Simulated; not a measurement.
**SiGeNH (singlet): inputs that go wrong at a displaced geometry (v1)**

2 inputs are run for SiGeNH (singlet) as typed; the log has to tell whether the result can be used and what must change.

Method: the settings change from run to run; program: unnamed code, Gaussian basis.

14 further runs of the same task are left out: 3 for a known fault of the program, 1 that didn't finish, 10 set aside as unsound or not needed.

### Step 1. The system

The geometry is a PBE0/def2-TZVP stationary point (not a proven minimum) with its atoms shifted at random (size 0.040 Å). No spin-orbit coupling is included. The filled d shell of Ge may be among the frozen orbitals whatever the setting's name suggests; the logs give the count.

4 atoms, charge 0, spin multiplicity 1.

Atoms are counted from 1 here; the program's logs count them from 0.

Bond lengths: Ge1–N2 1.887 Å, N2–Si3 1.731 Å, N2–H4 1.064 Å. Angles: Ge1–N2–Si3 167.7°, Ge1–N2–H4 86.1°, Si3–N2–H4 106.2°.

Geometry (Å):

```mol
GeHNSi
  3D, bonds by distance, orders not assigned

  4  3  0  0  0  0  0  0  0  0999 V2000
    0.0023    0.3174    1.8005 Ge  0  0
    0.0015    0.1676   -0.0808 N   0  0
    0.0495    0.3981   -1.7952 Si  0  0
   -0.0533   -0.8831    0.0754 H   0  0
  1  2  8  0
  2  3  8  0
  2  4  8  0
M  END
```

### Step 2. Try 1

Input file in.yaml:

```yaml
crystal:
  periodic: [false, false, false]
  atoms:
    - {symbol: Ge, position_ang: [0.002337, 0.317408, 1.800544]}
    - {symbol: N, position_ang: [0.001504, 0.167550, -0.080793]}
    - {symbol: Si, position_ang: [0.049468, 0.398134, -1.795198]}
    - {symbol: H, position_ang: [-0.053309, -0.883092, 0.075448]}
basis:
  gaussian: {orbitals: STO-3G, point_charges: [{charge: 0.50, position_ang: [2.938, 0.100, -0.081]}]}
hamiltonian: {xc: r2scan}
correlation: {method: fic_mrcisd_q, electrons: valence, active_space: {window: {electrons: 2, orbitals: 2}}}
scf: {lower_state_search: off}
```

Started as:

```
dft run in.yaml --threads 1 --pin off --events-out ev --progress --plain --max-ram 2393MiB
```

Log:

```text
Error: invalid value for `correlation.active_space`: it starts from restricted Hartree–Fock orbitals; set hamiltonian.xc: hf without magnetization.spin_polarized
```

Run time: 0.03 s. Hardware: 1 thread of Arm Neoverse V1, shared host.

What is wrong: The run was refused. An active space is asked on a functional's orbitals. Cure: start from Hartree-Fock.

### Step 3. Try 2

Input file in.yaml:

```yaml
crystal:
  periodic: [false, false, false]
  atoms:
    - {symbol: Ge, position_ang: [0.002337, 0.317408, 1.800544]}
    - {symbol: N, position_ang: [0.001504, 0.167550, -0.080793]}
    - {symbol: Si, position_ang: [0.049468, 0.398134, -1.795198]}
    - {symbol: H, position_ang: [-0.053309, -0.883092, 0.075448]}
basis:
  gaussian: {orbitals: def2-mTZVP}
correlation: {active_space: {window: {electrons: 3, orbitals: 2}}}
```

Launched as before.

Log:

```text
Functional definition: HF
  name "HF"
  cite "Fock, Z. Phys. 61, 126 (1930) doi:10.1007/BF01340294"
  parent pbe
  exchange = exact_x
  correlation = 0
709 factors; integrals over basis functions are off by at most 1.3e-3 eV
mean field evaluation 1: about -65827.1709 eV, gradient 3.5e1 eV
mean field evaluation 2: about -65827.1721 eV, gradient 3.5e1 eV
mean field evaluation 4: about -65829.9065 eV, gradient 3.2e0 eV
mean field evaluation 8: about -65829.9636 eV, gradient 4.6e-1 eV
mean field evaluation 16: about -65829.9703 eV, gradient 2.6e-3 eV
mean field evaluation 32: about -65829.9595 eV, gradient 9.3e-1 eV
mean field evaluation 64: about -65829.9695 eV, gradient 2.8e-1 eV
mean field -65829.97034917 eV, -2419.2067891753 hartree, gradient 8.8e-7 eV, S^2 0.000000; 6 other end points of the search recorded, 0 dependent functions left out
reference -65829.97034917 eV, -2419.2067891753 hartree; 27, 27 occupied and 53, 53 virtual orbitals, 709 factors
Error: 3 electrons in 2 orbitals form no window around the highest filled level of the reference
```

Run time: 5.5 s. Hardware: 1 thread of Arm Neoverse V1, shared host.

Diagnosis: The run stopped with an error. The active window can't be built from these electrons and orbitals. Fix: choose counts that fit the spin, the electrons and the basis.

### Step 4. Summary

```
try                   level                ended                                                               cause    time
  1    MRCISD+Q(2,2)/STO-3G              refused                 an active space is asked on a functional's orbitals  0.03 s
  2  CASSCF(3,2)/def2-mTZVP  stopped by an error  the active window can't be built from these electrons and orbitals   5.5 s
```

1 refused, 1 stopped by an error.
